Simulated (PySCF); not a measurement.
**(F)3Si-O-SiH3 (F₃H₃OSi₂): a look at the electrons**

For (F)3Si-O-SiH3 (F₃H₃OSi₂), the scripts below see where an electron leaves and enters and localise its valence orbitals.

Program: PySCF 2.14.0. Level of theory: levels as typed in each script, gas phase, geometry from GFN2-xTB. These are calculated values, not measurements.

## (1) The starting structure

9 atoms, charge 0, spin multiplicity 1.

Bond lengths: Si1–F2 1.578 Å, Si1–F3 1.579 Å, Si1–F4 1.577 Å, Si1–O5 1.573 Å, O5–Si6 1.643 Å, Si6–H7 1.458 Å, Si6–H8 1.460 Å, Si6–H9 1.460 Å. Angles: F2–Si1–F3 106.7°, F2–Si1–F4 107.7°, F2–Si1–O5 111.6°, F3–Si1–F4 107.3°, F3–Si1–O5 113.1°, F4–Si1–O5 110.2°, Si1–O5–Si6 159.3°, O5–Si6–H7 102.4°, O5–Si6–H8 105.8°, O5–Si6–H9 106.7°, H7–Si6–H8 114.2°, H7–Si6–H9 113.9°, H8–Si6–H9 112.7°.

As a file:

```xyz
9
F3H3OSi2
Si    0.78471   -0.01030   -0.00531
F     1.36767    0.71965   -1.27658
F     1.16388    0.87971    1.24270
F     1.54396   -1.38321    0.15014
O    -0.76313   -0.25665   -0.13943
Si   -2.37906    0.00558    0.00338
H    -2.94077   -1.01445   -0.87408
H    -2.69045   -0.18486    1.41708
H    -2.62247    1.37321   -0.44690
```

## (2) Removing and adding an electron (B3LYP/6-311+g**)

File input.py:

```python
import numpy as np
from pyscf import gto, scf, dft
from pyscf.scf import atom_ks, atom_hf
from scipy.linalg import block_diag

def solve(mol, dm0=None, hcore=None):
    mf = (dft.UKS if mol.spin else dft.RKS)(mol, xc='b3lyp')
    mf.grids.level = 3
    mf = mf.density_fit(auxbasis='def2-universal-jkfit')
    mf.conv_tol, mf.max_cycle = 1e-8, 80
    if hcore is not None:
        mf.get_hcore = lambda *args: hcore
    mf.kernel(dm0)
    if not mf.converged:
        mf = mf.newton().run(mf.mo_coeff, mf.mo_occ, max_cycle=30)
    assert mf.converged, 'SCF not converged'
    return mf

mol = gto.M(atom='''
Si     0.78471    -0.01030    -0.00531
F      1.36767     0.71965    -1.27658
F      1.16388     0.87971     1.24270
F      1.54396    -1.38321     0.15014
O     -0.76313    -0.25665    -0.13943
Si    -2.37906     0.00558     0.00338
H     -2.94077    -1.01445    -0.87408
H     -2.69045    -0.18486     1.41708
H     -2.62247     1.37321    -0.44690
''', basis='6-311+g**', charge=0, spin=0, verbose=4)
mf = solve(mol)
out = dict(e0=mf.e_tot, dm0=mf.make_rdm1(), c=mf.mo_coeff, occ=mf.mo_occ, eps=mf.mo_energy)
for name, dq, spin in [('cation', 1, 1), ('anion', -1, 1)]:
    ion = mol.copy().set(charge=mol.charge + dq, spin=spin).build()
    mi = solve(ion)
    if spin and dq > 0 and mol.nao < 130:
        c, _, stable, _ = mi.stability(return_status=True)
        if not stable:
            mi = solve(ion, mi.make_rdm1(c, mi.mo_occ))
    print(name, 'vertical energy change / eV', (mi.e_tot - mf.e_tot) * 27.211386)
    out.update({'e_' + name: mi.e_tot, 'dm_' + name: mi.make_rdm1(), 's2_' + name: mi.spin_square()[0], 'eps_' + name: mi.mo_energy, 'occ_' + name: mi.mo_occ})
# spherically averaged free atoms, for the promolecule
atm = atom_ks.get_atm_nrks(mol, xc='b3lyp')
pro = block_diag(*[(atm[a[0]][2] * atm[a[0]][3]) @ atm[a[0]][2].T for a in mol._atom])
np.savez('result.npz', pro=pro, **out)
```

Run with:

```bash
OMP_NUM_THREADS=1 python input.py
```

Standard output:

```text
[ENV] PYSCF_TMPDIR <dir>
[ENV] PYSCF_MAX_MEMORY 1375
[INPUT] verbose = 4
[INPUT] num. atoms = 9
[INPUT] num. electrons = 66
[INPUT] charge = 0
[INPUT] spin (= nelec alpha-beta = 2S) = 0
[INPUT] symmetry False subgroup None
[INPUT] Mole.unit = angstrom
[INPUT] Symbol           X                Y                Z      unit          X                Y                Z       unit  Magmom
[INPUT]  1 Si     0.784710000000  -0.010300000000  -0.005310000000 AA    1.482886987207  -0.019464179083  -0.010034445721 Bohr   0.0
[INPUT]  2 F      1.367670000000   0.719650000000  -1.276580000000 AA    2.584521728784   1.359941405543  -2.412386576097 Bohr   0.0
[INPUT]  3 F      1.163880000000   0.879710000000   1.242700000000 AA    2.199414441859   1.662410969041   2.348362654997 Bohr   0.0
[INPUT]  4 F      1.543960000000  -1.383210000000   0.150140000000 AA    2.917661547283  -2.613888072760   0.283723480342 Bohr   0.0
[INPUT]  5 O     -0.763130000000  -0.256650000000  -0.139430000000 AA   -1.442106697439  -0.484998209870  -0.263484513548 Bohr   0.0
[INPUT]  6 Si    -2.379060000000   0.005580000000   0.003380000000 AA   -4.495771833908   0.010544671775   0.006387274301 Bohr   0.0
[INPUT]  7 H     -2.940770000000  -1.014450000000  -0.874080000000 AA   -5.557249895337  -1.917032667065  -1.651771810960 Bohr   0.0
[INPUT]  8 H     -2.690450000000  -0.184860000000   1.417080000000 AA   -5.084213651836  -0.349334771387   2.677893096599 Bohr   0.0
[INPUT]  9 H     -2.622470000000   1.373210000000  -0.446900000000 AA   -4.955750069888   2.594990811514  -0.844518605068 Bohr   0.0

nuclear repulsion = 413.993007553561
number of shells = 80
number of NR pGTOs = 262
number of NR cGTOs = 166
basis = 6-311+g**
ecp = {}

******** <class 'pyscf.df.df_jk.DFRKS'> ********
method = DFRKS
initial guess = minao
damping factor = 0
level_shift factor = 0
DIIS = <class 'pyscf.scf.diis.CDIIS'>
diis_start_cycle = 1
diis_space = 8
diis_damp = 0
SCF conv_tol = 1e-08
SCF conv_tol_grad = None
SCF max_cycles = 80
direct_scf = False
XC library pyscf.dft.libxc version 7.0.0
    S. Lehtola, C. Steigemann, M. J.T. Oliveira, and M. A.L. Marques.,  SoftwareX 7, 1–5 (2018)
XC functionals = b3lyp
    P. J. Stephens, F. J. Devlin, C. F. Chabalowski, and M. J. Frisch.,  J. Phys. Chem. 98, 11623 (1994)
radial grids:
    Treutler-Ahlrichs [JCP 102, 346 (1995); DOI:10.1063/1.469408] (M4) radial grids

becke partition: Becke, JCP 88, 2547 (1988); DOI:10.1063/1.454033
pruning grids: <function nwchem_prune at 0x7bff4fd85ee0>
grids dens level: 3
symmetrized grids: False
atomic radii adjust function: <function treutler_atomic_radii_adjust at 0x7bff4fd863e0>
small_rho_cutoff = 0
Set gradient conv threshold to 0.0001
Initial guess from minao.
tot grids = 124656
******** <class 'pyscf.df.df.DF'> ********
auxbasis = def2-universal-jkfit
init E= -956.520662566114
[... the frontier-level lines of each cycle are left out ...]
cycle= 1 E= -955.774091078916  delta_E= 0.747  |g|= 1.21  |ddm|= 3.19
cycle= 2 E= -955.454631347616  delta_E= 0.319  |g|= 1.86  |ddm|=  1.7
cycle= 3 E= -955.991250015149  delta_E= -0.537  |g|= 0.11  |ddm|= 1.04
cycle= 4 E= -955.992590245313  delta_E= -0.00134  |g|= 0.0773  |ddm|= 0.121
cycle= 5 E= -955.993486994946  delta_E= -0.000897  |g|= 0.01  |ddm|= 0.0404
cycle= 6 E= -955.99349935524  delta_E= -1.24e-05  |g|= 0.00105  |ddm|= 0.00713
cycle= 7 E= -955.993499550935  delta_E= -1.96e-07  |g|= 0.000163  |ddm|= 0.00118
cycle= 8 E= -955.993499554965  delta_E= -4.03e-09  |g|= 4.24e-05  |ddm|= 0.000255
Extra cycle  E= -955.993499554933  delta_E= 3.18e-11  |g|= 4.51e-05  |ddm|= 8.33e-05
converged SCF energy = -955.993499554933

******** <class 'pyscf.df.df_jk.DFUKS'> ********
method = DFUKS
initial guess = minao
damping factor = 0
level_shift factor = 0
DIIS = <class 'pyscf.scf.diis.CDIIS'>
diis_start_cycle = 1
diis_space = 8
diis_damp = 0
SCF conv_tol = 1e-08
SCF conv_tol_grad = None
SCF max_cycles = 80
direct_scf = False
number electrons alpha = 33  beta = 32
XC library pyscf.dft.libxc version 7.0.0
    S. Lehtola, C. Steigemann, M. J.T. Oliveira, and M. A.L. Marques.,  SoftwareX 7, 1–5 (2018)
XC functionals = b3lyp
    P. J. Stephens, F. J. Devlin, C. F. Chabalowski, and M. J. Frisch.,  J. Phys. Chem. 98, 11623 (1994)
radial grids:
    Treutler-Ahlrichs [JCP 102, 346 (1995); DOI:10.1063/1.469408] (M4) radial grids

becke partition: Becke, JCP 88, 2547 (1988); DOI:10.1063/1.454033
pruning grids: <function nwchem_prune at 0x7bff4fd85ee0>
grids dens level: 3
symmetrized grids: False
atomic radii adjust function: <function treutler_atomic_radii_adjust at 0x7bff4fd863e0>
small_rho_cutoff = 0
Set gradient conv threshold to 0.0001
tot grids = 124656
******** <class 'pyscf.df.df.DF'> ********
auxbasis = def2-universal-jkfit
init E= -956.520662566114


cycle= 1 E= -955.280160835473  delta_E= 1.24  |g|= 0.856  |ddm|= 2.26
cycle= 2 E= -954.599650655268  delta_E= 0.681  |g|= 1.59  |ddm|= 1.68
cycle= 3 E= -955.514796612371  delta_E= -0.915  |g|= 0.282  |ddm|= 1.23
cycle= 4 E= -955.542424673971  delta_E= -0.0276  |g|= 0.0675  |ddm|= 0.207
cycle= 5 E= -955.543310557139  delta_E= -0.000886  |g|= 0.0798  |ddm|= 0.137
cycle= 6 E= -955.546182837034  delta_E= -0.00287  |g|= 0.0268  |ddm|= 0.0713
cycle= 7 E= -955.546407533817  delta_E= -0.000225  |g|= 0.0203  |ddm|= 0.0256
cycle= 8 E= -955.546633056124  delta_E= -0.000226  |g|= 0.00642  |ddm|= 0.0275
cycle= 9 E= -955.546659633792  delta_E= -2.66e-05  |g|= 0.00219  |ddm|= 0.0106
...
cycle= 13 E= -955.977421927313  delta_E= -7.98e-10  |g|= 8.44e-06  |ddm|= 0.00222
Extra cycle  E= -955.977421927377  delta_E= -6.43e-11  |g|= 1.05e-05  |ddm|= 0.000662
converged SCF energy = -955.977421927377  <S^2> = 0.75035802  2S+1 = 2.000358
anion vertical energy change / eV 0.4374945293813008
Spherically averaged atomic KS for {'F', 'Si', 'H', 'O'}

******** <class 'pyscf.scf.atom_ks.AtomSphAverageRKS'> ********
method = AtomSphAverageRKS
initial guess = vsap
damping factor = 0
level_shift factor = 0
diis_start_cycle = 1
diis_space = 12
SCF conv_tol = 1e-09
SCF conv_tol_grad = None
SCF max_cycles = 50
direct_scf = True
direct_scf_tol = 1e-13
XC library pyscf.dft.libxc version 7.0.0
    S. Lehtola, C. Steigemann, M. J.T. Oliveira, and M. A.L. Marques.,  SoftwareX 7, 1–5 (2018)
XC functionals = b3lyp
    P. J. Stephens, F. J. Devlin, C. F. Chabalowski, and M. J. Frisch.,  J. Phys. Chem. 98, 11623 (1994)
radial grids:
    Treutler-Ahlrichs [JCP 102, 346 (1995); DOI:10.1063/1.469408] (M4) radial grids

becke partition: Becke, JCP 88, 2547 (1988); DOI:10.1063/1.454033
pruning grids: <function nwchem_prune at 0x7bff4fd85ee0>
grids dens level: 3
symmetrized grids: False
atomic radii adjust function: <function treutler_atomic_radii_adjust at 0x7bff4fd863e0>
User specified grid scheme (100, 434)
small_rho_cutoff = 0
Set gradient conv threshold to 3.16228e-05
tot grids = 24008
init E= 124.671925102192
cycle= 1 E= 124.663286255259  delta_E= -0.00864  |g|=    0  |ddm|= 0.266
cycle= 2 E= 124.662150464567  delta_E= -0.00114  |g|=    0  |ddm|= 0.181
cycle= 3 E= 124.661466768406  delta_E= -0.000684  |g|=    0  |ddm|= 0.0828
cycle= 4 E= 124.661426701481  delta_E= -4.01e-05  |g|=    0  |ddm|= 0.0314
cycle= 5 E= 124.661402629696  delta_E= -2.41e-05  |g|=    0  |ddm|= 0.0155
cycle= 6 E= 124.661401251754  delta_E= -1.38e-06  |g|=    0  |ddm|= 0.00576
cycle= 7 E= 124.661400425437  delta_E= -8.26e-07  |g|=    0  |ddm|= 0.00287
cycle= 8 E= 124.661400378127  delta_E= -4.73e-08  |g|=    0  |ddm|= 0.00106
cycle= 9 E= 124.661400349766  delta_E= -2.84e-08  |g|=    0  |ddm|= 0.000532
cycle= 10 E= 124.661400348143  delta_E= -1.62e-09  |g|=    0  |ddm|= 0.000197
cycle= 11 E= 124.661400347104  delta_E= -1.04e-09  |g|=    0  |ddm|= 6.4e-05
cycle= 12 E= 124.66140034708  delta_E= -2.39e-11  |g|=    0  |ddm|= 7.87e-06
Extra cycle  E= 124.661400347078  delta_E= -1.71e-12  |g|=    0  |ddm|= 6.94e-06
Atomic HF for atom  Si  converged. SCF energy = 124.661400347078

******** <class 'pyscf.scf.atom_ks.AtomSphAverageRKS'> ********
method = AtomSphAverageRKS
initial guess = vsap
damping factor = 0
level_shift factor = 0
diis_start_cycle = 1
diis_space = 12
SCF conv_tol = 1e-09
SCF conv_tol_grad = None
SCF max_cycles = 50
direct_scf = True
direct_scf_tol = 1e-13
XC library pyscf.dft.libxc version 7.0.0
    S. Lehtola, C. Steigemann, M. J.T. Oliveira, and M. A.L. Marques.,  SoftwareX 7, 1–5 (2018)
XC functionals = b3lyp
    P. J. Stephens, F. J. Devlin, C. F. Chabalowski, and M. J. Frisch.,  J. Phys. Chem. 98, 11623 (1994)
radial grids:
    Treutler-Ahlrichs [JCP 102, 346 (1995); DOI:10.1063/1.469408] (M4) radial grids

becke partition: Becke, JCP 88, 2547 (1988); DOI:10.1063/1.454033
pruning grids: <function nwchem_prune at 0x7bff4fd85ee0>
grids dens level: 3
symmetrized grids: False
atomic radii adjust function: <function treutler_atomic_radii_adjust at 0x7bff4fd863e0>
User specified grid scheme (100, 434)
small_rho_cutoff = 0
Set gradient conv threshold to 3.16228e-05
tot grids = 25232
init E= 314.323100885042
cycle= 1 E= 314.321064676512  delta_E= -0.00204  |g|=    0  |ddm|= 0.122
cycle= 2 E= 314.321779419858  delta_E= 0.000715  |g|=    0  |ddm|= 0.0998
cycle= 3 E= 314.318583547968  delta_E= -0.0032  |g|=    0  |ddm|= 0.0502
cycle= 4 E= 314.31858602726  delta_E= 2.48e-06  |g|=    0  |ddm|= 0.00632
cycle= 5 E= 314.318573577678  delta_E= -1.24e-05  |g|=    0  |ddm|= 0.00315
cycle= 6 E= 314.3185735863  delta_E= 8.62e-09  |g|=    0  |ddm|= 0.000369
cycle= 7 E= 314.318573543446  delta_E= -4.29e-08  |g|=    0  |ddm|= 0.000207
cycle= 8 E= 314.318573543509  delta_E= 6.38e-11  |g|=    0  |ddm|= 2.58e-05
Extra cycle  E= 314.318573543565  delta_E= 5.53e-11  |g|=    0  |ddm|= 2.96e-05
Atomic HF for atom  F  converged. SCF energy = 314.318573543565

******** <class 'pyscf.scf.atom_ks.AtomSphAverageRKS'> ********
method = AtomSphAverageRKS
initial guess = vsap
damping factor = 0
level_shift factor = 0
diis_start_cycle = 1
diis_space = 12
SCF conv_tol = 1e-09
SCF conv_tol_grad = None
SCF max_cycles = 50
direct_scf = True
direct_scf_tol = 1e-13
XC library pyscf.dft.libxc version 7.0.0
    S. Lehtola, C. Steigemann, M. J.T. Oliveira, and M. A.L. Marques.,  SoftwareX 7, 1–5 (2018)
XC functionals = b3lyp
    P. J. Stephens, F. J. Devlin, C. F. Chabalowski, and M. J. Frisch.,  J. Phys. Chem. 98, 11623 (1994)
radial grids:
    Treutler-Ahlrichs [JCP 102, 346 (1995); DOI:10.1063/1.469408] (M4) radial grids

becke partition: Becke, JCP 88, 2547 (1988); DOI:10.1063/1.454033
pruning grids: <function nwchem_prune at 0x7bff4fd85ee0>
grids dens level: 3
symmetrized grids: False
atomic radii adjust function: <function treutler_atomic_radii_adjust at 0x7bff4fd863e0>
User specified grid scheme (100, 434)
small_rho_cutoff = 0
Set gradient conv threshold to 3.16228e-05
tot grids = 24752
init E= 339.059246761872
cycle= 1 E= 339.057043342079  delta_E= -0.0022  |g|=    0  |ddm|= 0.109
cycle= 2 E= 339.057140551474  delta_E= 9.72e-05  |g|=    0  |ddm|= 0.0701
cycle= 3 E= 339.055933665652  delta_E= -0.00121  |g|=    0  |ddm|= 0.0358
cycle= 4 E= 339.055933685028  delta_E= 1.94e-08  |g|=    0  |ddm|= 0.00133
cycle= 5 E= 339.055933298353  delta_E= -3.87e-07  |g|=    0  |ddm|= 0.000645
cycle= 6 E= 339.05593329835  delta_E= -2.9e-12  |g|=    0  |ddm|= 1.1e-05
Extra cycle  E= 339.055933298353  delta_E= 2.5e-12  |g|=    0  |ddm|= 1.29e-05
Atomic HF for atom  O  converged. SCF energy = 339.055933298353

******** <class 'pyscf.scf.atom_ks.AtomSphAverageRKS'> ********
method = AtomSphAverageRKS
initial guess = vsap
damping factor = 0
level_shift factor = 0
diis_start_cycle = 1
diis_space = 12
SCF conv_tol = 1e-09
SCF conv_tol_grad = None
SCF max_cycles = 50
direct_scf = True
direct_scf_tol = 1e-13
XC library pyscf.dft.libxc version 7.0.0
    S. Lehtola, C. Steigemann, M. J.T. Oliveira, and M. A.L. Marques.,  SoftwareX 7, 1–5 (2018)
XC functionals = b3lyp
    P. J. Stephens, F. J. Devlin, C. F. Chabalowski, and M. J. Frisch.,  J. Phys. Chem. 98, 11623 (1994)
radial grids:
    Treutler-Ahlrichs [JCP 102, 346 (1995); DOI:10.1063/1.469408] (M4) radial grids

becke partition: Becke, JCP 88, 2547 (1988); DOI:10.1063/1.454033
pruning grids: <function nwchem_prune at 0x7bff4fd85ee0>
grids dens level: 3
symmetrized grids: False
atomic radii adjust function: <function treutler_atomic_radii_adjust at 0x7bff4fd863e0>
User specified grid scheme (100, 434)
small_rho_cutoff = 0
Set gradient conv threshold to 3.16228e-05
tot grids = 26240
init E= 413.55747642552
cycle= 1 E= 413.545748511716  delta_E= -0.0117  |g|=    0  |ddm|= 0.296
cycle= 2 E= 413.545544734754  delta_E= -0.000204  |g|=    0  |ddm|= 0.0349
cycle= 3 E= 413.545540670348  delta_E= -4.06e-06  |g|=    0  |ddm|= 0.00502
cycle= 4 E= 413.545540590417  delta_E= -7.99e-08  |g|=    0  |ddm|= 0.000701
cycle= 5 E= 413.545540588841  delta_E= -1.58e-09  |g|=    0  |ddm|= 9.85e-05
cycle= 6 E= 413.545540588816  delta_E= -2.59e-11  |g|=    0  |ddm|= 6.96e-06
Extra cycle  E= 413.54554058881  delta_E= -5.63e-12  |g|=    0  |ddm|= 5.88e-06
Atomic HF for atom  H  converged. SCF energy = 413.54554058881
```

Run time: 8 min. Hardware: 1 thread of AMD EPYC 7R43 (Zen 3), shared host; peak memory 0.86 GiB.

The free atoms at the end serve only for the promolecule density; their printed energies are not used.

[end of part 1 of 2]
